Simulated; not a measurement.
# GeNH4 (doublet): correlated methods under varied settings at a displaced geometry (v2)

What do other methods, bases and active spaces give for GeNH4 (doublet) at this geometry, and how long do they take?

The runs use an electronic-structure code, Gaussian basis; the settings change from run to run.

## Step 1: The system

The geometry is a PBE0/def2-TZVP stationary point (not a proven minimum) with its atoms shifted at random (size 0.100 Å). No spin-orbit coupling is included. The filled d shell of Ge may be among the frozen orbitals whatever the setting's name suggests; the logs give the count.

6 atoms, charge 0, spin multiplicity 2.

Atoms are counted from 1 here; the program's logs count them from 0.

Bond lengths: Ge1–N2 1.864 Å, Ge1–H3 1.523 Å, Ge1–H4 1.579 Å, Ge1–H5 1.651 Å, N2–H6 1.000 Å. Angles: N2–Ge1–H3 114.0°, N2–Ge1–H4 110.7°, N2–Ge1–H5 97.8°, H3–Ge1–H4 114.7°, H3–Ge1–H5 109.9°, H4–Ge1–H5 108.4°, Ge1–N2–H6 114.3°.

## Step 2: CCSD(T) on ROHF/cc-pVDZ

File in.yaml:

```yaml
crystal:
  periodic: [false, false, false]
  atoms:
    - {symbol: Ge, position_ang: [0.027427, 0.014995, 0.296083]}
    - {symbol: N, position_ang: [-0.137447, -0.117541, -1.555959]}
    - {symbol: H, position_ang: [-0.060827, 1.440765, 0.824856]}
    - {symbol: H, position_ang: [1.280035, -0.800289, 0.805134]}
    - {symbol: H, position_ang: [-1.338530, -0.819423, 0.702251]}
    - {symbol: H, position_ang: [0.052753, 0.731662, -2.048096]}
basis:
  gaussian: {orbitals: cc-pVDZ, point_charges: [{charge: -1.00, position_ang: [4.208, -0.744, -0.719]}]}
magnetization: {spin_polarized: false, initial_magnetization: 1}
correlation: {method: ccsd_t, electrons: outside_noble_gas, diis_vectors: 4}
accuracy: high
output: {forces: true}
```

Run with:

```
dft run in.yaml --threads 1 --pin off --events-out ev --progress --plain --max-ram 2393MiB
```

Log, cut to the lines that bear on the results:

```text
Functional definition: HF
  name "HF"
  cite "Fock, Z. Phys. 61, 126 (1930) doi:10.1007/BF01340294"
  parent pbe
[...]
1376 factors; integrals over basis functions are off by at most 4.7e-9 eV
[...]
mean field -58016.19167667 eV, -2132.0557193305 hartree, gradient 2.0e-8 eV, S^2 0.750000; 6 other end points of the search recorded, 0 dependent functions left out
[...]
determinant -58016.19167667 eV, -2132.0557193305 hartree, with singles and doubles -58023.81196029 eV, -2132.3357595885 hartree
determinant -58014.77621403 eV, -2132.0037020380 hartree, with singles and doubles -58022.37384365 eV, -2132.2829097767 hartree
15 core orbitals not correlated: weight in the atoms' cores, before any rotation towards them, 0.997 or more for the frozen orbitals, at most 0.002 for the correlated occupied ones
reference -58016.19167667 eV, -2132.0557193305 hartree; 7, 6 occupied and 39, 40 virtual orbitals, 1376 factors
second order -6.48185945 eV of doubles, -0.07408825 eV of singles
cycle   1  -7.62055243 eV  change   -2.7e-4 eV  update   8.7e-4
[...]
cycle  28  -7.62100919 eV  change  -7.0e-10 eV  update  9.6e-10
perturbative correction -0.16786030 eV, -0.0061687522 hartree
[...]
Total energy: -58023.98054616 eV, -2132.3419550046 hartree
Atom 0 at     0.027427     0.014995     0.296083 Å, force    -0.457383    -1.652728     0.471326 eV/Å
Atom 1 at    -0.137447    -0.117541    -1.555959 Å, force    -0.414924    -1.573305     0.040955 eV/Å
Atom 2 at    -0.060827     1.440765     0.824856 Å, force    -0.003333     0.438994     0.316132 eV/Å
Atom 3 at     1.280035    -0.800289     0.805134 Å, force    -0.515148     0.471706    -0.234260 eV/Å
Atom 4 at    -1.338530    -0.819423     0.702251 Å, force     1.004511     0.767319    -0.008192 eV/Å
Atom 5 at     0.052753     0.731662    -2.048096 Å, force     0.493284     1.484435    -0.633243 eV/Å
Dipole moment:     0.393155     0.265036     0.080794 e Å
```

Run time: 29 s. Hardware: 1 thread of AMD EPYC 7R43, shared host; peak memory 0.41 GiB.

From the report: correlation -7.7889 eV; T1 0.018; largest double amplitude 0.03.

## Step 3: NEVPT4(SD)(5,5)/STO-3G

in.yaml: that of step 2 with these lines changed.

```diff
@@ -10,6 +10,4 @@
 basis:
-  gaussian: {orbitals: cc-pVDZ, point_charges: [{charge: -1.00, position_ang: [4.208, -0.744, -0.719]}]}
+  gaussian: {orbitals: STO-3G}
 magnetization: {spin_polarized: false, initial_magnetization: 1}
-correlation: {method: ccsd_t, electrons: outside_noble_gas, diis_vectors: 4}
-accuracy: high
-output: {forces: true}
+correlation: {method: fic_nevpt4_sd, electrons: all, active_space: {window: {electrons: 5, orbitals: 5}}}
```

Same command.

Log:

```text
Functional definition: HF
  name "HF"
  cite "Fock, Z. Phys. 61, 126 (1930) doi:10.1007/BF01340294"
  parent pbe
  exchange = exact_x
  correlation = 0
299 factors; integrals over basis functions are off by at most 2.7e-5 eV
mean field evaluation 1: about -57353.9610 eV, gradient 1.3e1 eV
mean field evaluation 2: about -57353.9814 eV, gradient 1.3e1 eV
mean field evaluation 4: about -57355.1727 eV, gradient 9.9e-1 eV
mean field evaluation 8: about -57355.1795 eV, gradient 1.4e-4 eV
mean field -57355.17948059 eV, -2107.7639691746 hartree, gradient 9.5e-7 eV, S^2 0.750000; 0 other end points of the search recorded, 0 dependent functions left out
reference -57355.17948059 eV, -2107.7639691746 hartree; 22, 21 occupied and 5, 6 virtual orbitals, 299 factors
state -57356.14320042 eV, -2107.7993852253 hartree
state -57356.14320042 eV, -2107.7993852253 hartree; corrected -57357.98831948 eV, -2107.8671921001 hartree
Total energy: -57357.98831948 eV, -2107.8671921001 hartree
```

It took 0.82 s on 1 thread of AMD EPYC 7R43, shared host.

From the report: 100 determinants; active occupations 1.97, 1.96, 1.00, 0.03, 0.03.

## Step 4: CCSD/cc-pVDZ

in.yaml: that of step 3 with these lines changed.

```diff
@@ -10,4 +10,6 @@
 basis:
-  gaussian: {orbitals: STO-3G}
-magnetization: {spin_polarized: false, initial_magnetization: 1}
-correlation: {method: fic_nevpt4_sd, electrons: all, active_space: {window: {electrons: 5, orbitals: 5}}}
+  gaussian: {orbitals: cc-pVDZ, fitting: {mean_field: def2-universal-jkfit}, point_charges: [{charge: -1.00, position_ang: [4.584, 0.656, -0.713]}]}
+magnetization: {spin_polarized: true, initial_magnetization: 1}
+hamiltonian: {xc: {name: r2SCAN}}
+correlation: {method: ccsd, electrons: outside_noble_gas}
+output: {forces: true}
```

The command is unchanged.

Log, cut to the lines that bear on the results:

```text
Functional definition: r2SCAN
  name "r2SCAN"
  cite "Furness, Kaplan, Ning, Perdew & Sun, J. Phys. Chem. Lett. 11, 8208 (2020) doi:10.1021/acs.jpclett.0c02405"
  cite "Furness, Kaplan, Ning, Perdew & Sun, J. Phys. Chem. Lett. 11, 9248 (2020) doi:10.1021/acs.jpclett.0c03077"
  parent r2scan
[...]
415 factors; integrals over basis functions are off by at most 4.3e-1 eV
[...]
mean field -58069.24037089 eV, -2134.0052228853 hartree, gradient 8.4e-6 eV, S^2 0.756001; 2 other end points of the search recorded, 0 dependent functions left out
15 core orbitals not correlated: weight in the atoms' cores, before any rotation towards them, 0.997 or more for the frozen orbitals, at most 0.002 for the correlated occupied ones
reference -58015.65202422 eV, -2132.0358874688 hartree; 7, 6 occupied and 39, 40 virtual orbitals, 415 factors
second order -6.79590915 eV of doubles, -0.34371631 eV of singles
cycle   1  -7.62048883 eV  change   -4.9e-1 eV  update   6.8e-2
[...]
cycle  17  -7.93202935 eV  change    1.3e-8 eV  update   4.5e-7
[...]
Total energy: -58023.58405358 eV, -2132.3273841711 hartree
Atom 0 at     0.027427     0.014995     0.296083 Å, force    -0.581827    -1.459396     0.493906 eV/Å
Atom 1 at    -0.137447    -0.117541    -1.555959 Å, force    -0.309998    -1.518471     0.030584 eV/Å
Atom 2 at    -0.060827     1.440765     0.824856 Å, force     0.024514     0.350238     0.289346 eV/Å
Atom 3 at     1.280035    -0.800289     0.805134 Å, force    -0.540938     0.447931    -0.226263 eV/Å
Atom 4 at    -1.338530    -0.819423     0.702251 Å, force     1.056826     0.743368    -0.011351 eV/Å
Atom 5 at     0.052753     0.731662    -2.048096 Å, force     0.459508     1.415638    -0.595192 eV/Å
Dipole moment:     0.353074     0.343746     0.085026 e Å
```

Wall time 14 s (1 thread of AMD EPYC 7R43, shared host).

From the report: ⟨S²⟩ of the determinant 0.756 (pure doublet: 0.75); correlation -7.9320 eV; T1 0.020; largest double amplitude 0.02. The orbitals are Kohn-Sham ones, so correlation energy and T1 don't compare with those on Hartree-Fock orbitals.

## Step 5: CCSD/cc-pVDZ

in.yaml: that of step 4 with these lines changed.

```diff
@@ -10,6 +10,7 @@
 basis:
-  gaussian: {orbitals: cc-pVDZ, fitting: {mean_field: def2-universal-jkfit}, point_charges: [{charge: -1.00, position_ang: [4.584, 0.656, -0.713]}]}
+  gaussian: {orbitals: cc-pVDZ}
 magnetization: {spin_polarized: true, initial_magnetization: 1}
-hamiltonian: {xc: {name: r2SCAN}}
+hamiltonian: {xc: {name: B3LYP}, pseudopotentials: {relativity: scalar}}
 correlation: {method: ccsd, electrons: outside_noble_gas}
+accuracy: high
 output: {forces: true}
```

Launched as before.

Log, cut to the lines that bear on the results:

```text
Functional definition: B3LYP
  name "B3LYP"
  cite "Stephens, Devlin, Chabalowski & Frisch, J. Phys. Chem. 98, 11623 (1994) doi:10.1021/j100096a001"
  cite "Becke, Phys. Rev. A 38, 3098 (1988) doi:10.1103/PhysRevA.38.3098"
  cite "Lee, Yang & Parr, Phys. Rev. B 37, 785 (1988) doi:10.1103/PhysRevB.37.785"
  cite "Vosko, Wilk & Nusair, Can. J. Phys. 58, 1200 (1980) doi:10.1139/p80-159"
[...]
1379 factors; integrals over basis functions are off by at most 4.7e-9 eV
[...]
mean field -58537.94550423 eV, -2151.2298188358 hartree, gradient 4.7e-8 eV, S^2 0.754055; 2 other end points of the search recorded, 0 dependent functions left out
15 core orbitals not correlated: weight in the atoms' cores, before any rotation towards them, 0.997 or more for the frozen orbitals, at most 0.002 for the correlated occupied ones
reference -58481.93867553 eV, -2149.1716058438 hartree; 7, 6 occupied and 39, 40 virtual orbitals, 1379 factors
second order -6.83476979 eV of doubles, -0.33094795 eV of singles
cycle   1  -7.64057264 eV  change   -4.8e-1 eV  update   6.8e-2
[...]
cycle  29  -7.94653851 eV  change  -2.1e-11 eV  update   1.3e-9
[...]
Total energy: -58489.88521403 eV, -2149.4636357475 hartree
Relativity: scalar
Atom 0 at     0.027427     0.014995     0.296083 Å, force    -1.275934    -1.445328     0.611105 eV/Å
Atom 1 at    -0.137447    -0.117541    -1.555959 Å, force    -0.038027    -1.552724     0.128955 eV/Å
Atom 2 at    -0.060827     1.440765     0.824856 Å, force     0.163763     0.231997     0.230843 eV/Å
Atom 3 at     1.280035    -0.800289     0.805134 Å, force    -0.481679     0.487857    -0.278319 eV/Å
Atom 4 at    -1.338530    -0.819423     0.702251 Å, force     1.306490     0.812237    -0.062899 eV/Å
Atom 5 at     0.052753     0.731662    -2.048096 Å, force     0.325387     1.465961    -0.629685 eV/Å
Dipole moment:     0.163947     0.319857     0.099624 e Å
```

Run time: 37 s. Hardware: 1 thread of AMD EPYC 7R43, shared host; peak memory 0.38 GiB.

From the report: ⟨S²⟩ of the determinant 0.754 (pure doublet: 0.75); correlation -7.9465 eV; T1 0.017; largest double amplitude 0.03. The orbitals are Kohn-Sham ones, so correlation energy and T1 don't compare with those on Hartree-Fock orbitals.

## Step 6: BCCD(T) on ROHF/cc-pVDZ

in.yaml: that of step 5 with these lines changed.

```diff
@@ -11,6 +11,5 @@
   gaussian: {orbitals: cc-pVDZ}
-magnetization: {spin_polarized: true, initial_magnetization: 1}
-hamiltonian: {xc: {name: B3LYP}, pseudopotentials: {relativity: scalar}}
-correlation: {method: ccsd, electrons: outside_noble_gas}
-accuracy: high
+magnetization: {spin_polarized: false, initial_magnetization: 1}
+correlation: {method: bccd_t, electrons: outside_noble_gas}
+scf: {omitted_lower_state_checks: [cluster_reference]}
 output: {forces: true}
```

The command is unchanged.

Log, cut to the lines that bear on the results:

```text
Functional definition: HF
  name "HF"
  cite "Fock, Z. Phys. 61, 126 (1930) doi:10.1007/BF01340294"
  parent pbe
[...]
635 factors; integrals over basis functions are off by at most 9.1e-4 eV
[...]
mean field -58016.01143712 eV, -2132.0490956492 hartree, gradient 1.8e-6 eV, S^2 0.750000; 5 other end points of the search recorded, 0 dependent functions left out
15 core orbitals not correlated: weight in the atoms' cores, before any rotation towards them, 0.997 or more for the frozen orbitals, at most 0.002 for the correlated occupied ones
reference -58016.01143712 eV, -2132.0490956492 hartree; 7, 6 occupied and 39, 40 virtual orbitals, 635 factors
second order -6.48923891 eV of doubles, -0.07363311 eV of singles
cycle   1  -7.32195794 eV  change   -7.6e-1 eV  update   6.9e-2
[...]
cycle  18  -7.61950488 eV  change    4.8e-8 eV  update   5.0e-7
perturbative correction -0.17888659 eV, -0.0065739610 hartree
[...]
Total energy: -58023.80982859 eV, -2132.3356812499 hartree
Atom 0 at     0.027427     0.014995     0.296083 Å, force    -1.258104    -1.417328     0.607723 eV/Å
Atom 1 at    -0.137447    -0.117541    -1.555959 Å, force    -0.064724    -1.639466     0.034257 eV/Å
Atom 2 at    -0.060827     1.440765     0.824856 Å, force     0.155267     0.359615     0.299239 eV/Å
Atom 3 at     1.280035    -0.800289     0.805134 Å, force    -0.384611     0.413829    -0.228084 eV/Å
Atom 4 at    -1.338530    -0.819423     0.702251 Å, force     1.216166     0.751268    -0.034727 eV/Å
Atom 5 at     0.052753     0.731662    -2.048096 Å, force     0.336005     1.532081    -0.678408 eV/Å
Dipole moment:     0.162147     0.314422     0.093468 e Å
Checks for a lower state left out: cluster_reference
```

Run time: 13 s. Hardware: 1 thread of AMD EPYC 7R43, shared host; peak memory 0.31 GiB.

From the report: correlation -7.7984 eV; largest double amplitude 0.03.

## Step 7: All runs side by side

Where basis and cores are those of an earlier UCCSDT(Q)/cc-pVDZ run (-58023.8491 eV), and the state is the same kind, the miss against it is given.

```tsv
level	correlated	functions	energy (eV)	from UCCSDT(Q) (meV)	time
CCSD(T) on ROHF/cc-pVDZ (beside a point charge)	outside noble gas	61	-58023.9805		29 s
NEVPT4(SD)(5,5)/STO-3G	all	27	-57357.9883		0.82 s
CCSD/cc-pVDZ (beside a point charge, on r2SCAN orbitals)	outside noble gas	61	-58023.5841		14 s
CCSD/cc-pVDZ (on B3LYP orbitals, relativity set)	outside noble gas	61	-58489.8852		37 s
BCCD(T) on ROHF/cc-pVDZ	outside noble gas	61	-58023.8098	39.3	13 s
```

## Step 8: What came out

```
quantity                                                   value
    runs                                                       5
quickest                          NEVPT4(SD)(5,5)/STO-3G, 0.82 s
 slowest  CCSD/cc-pVDZ (on B3LYP orbitals, relativity set), 37 s
```

Total energies in different bases, with other cores or another treatment of relativity can't be set against each other. CCSD/cc-pVDZ (on B3LYP orbitals, relativity set) took 45 times as long as NEVPT4(SD)(5,5)/STO-3G; the jobs differ in more than the method.
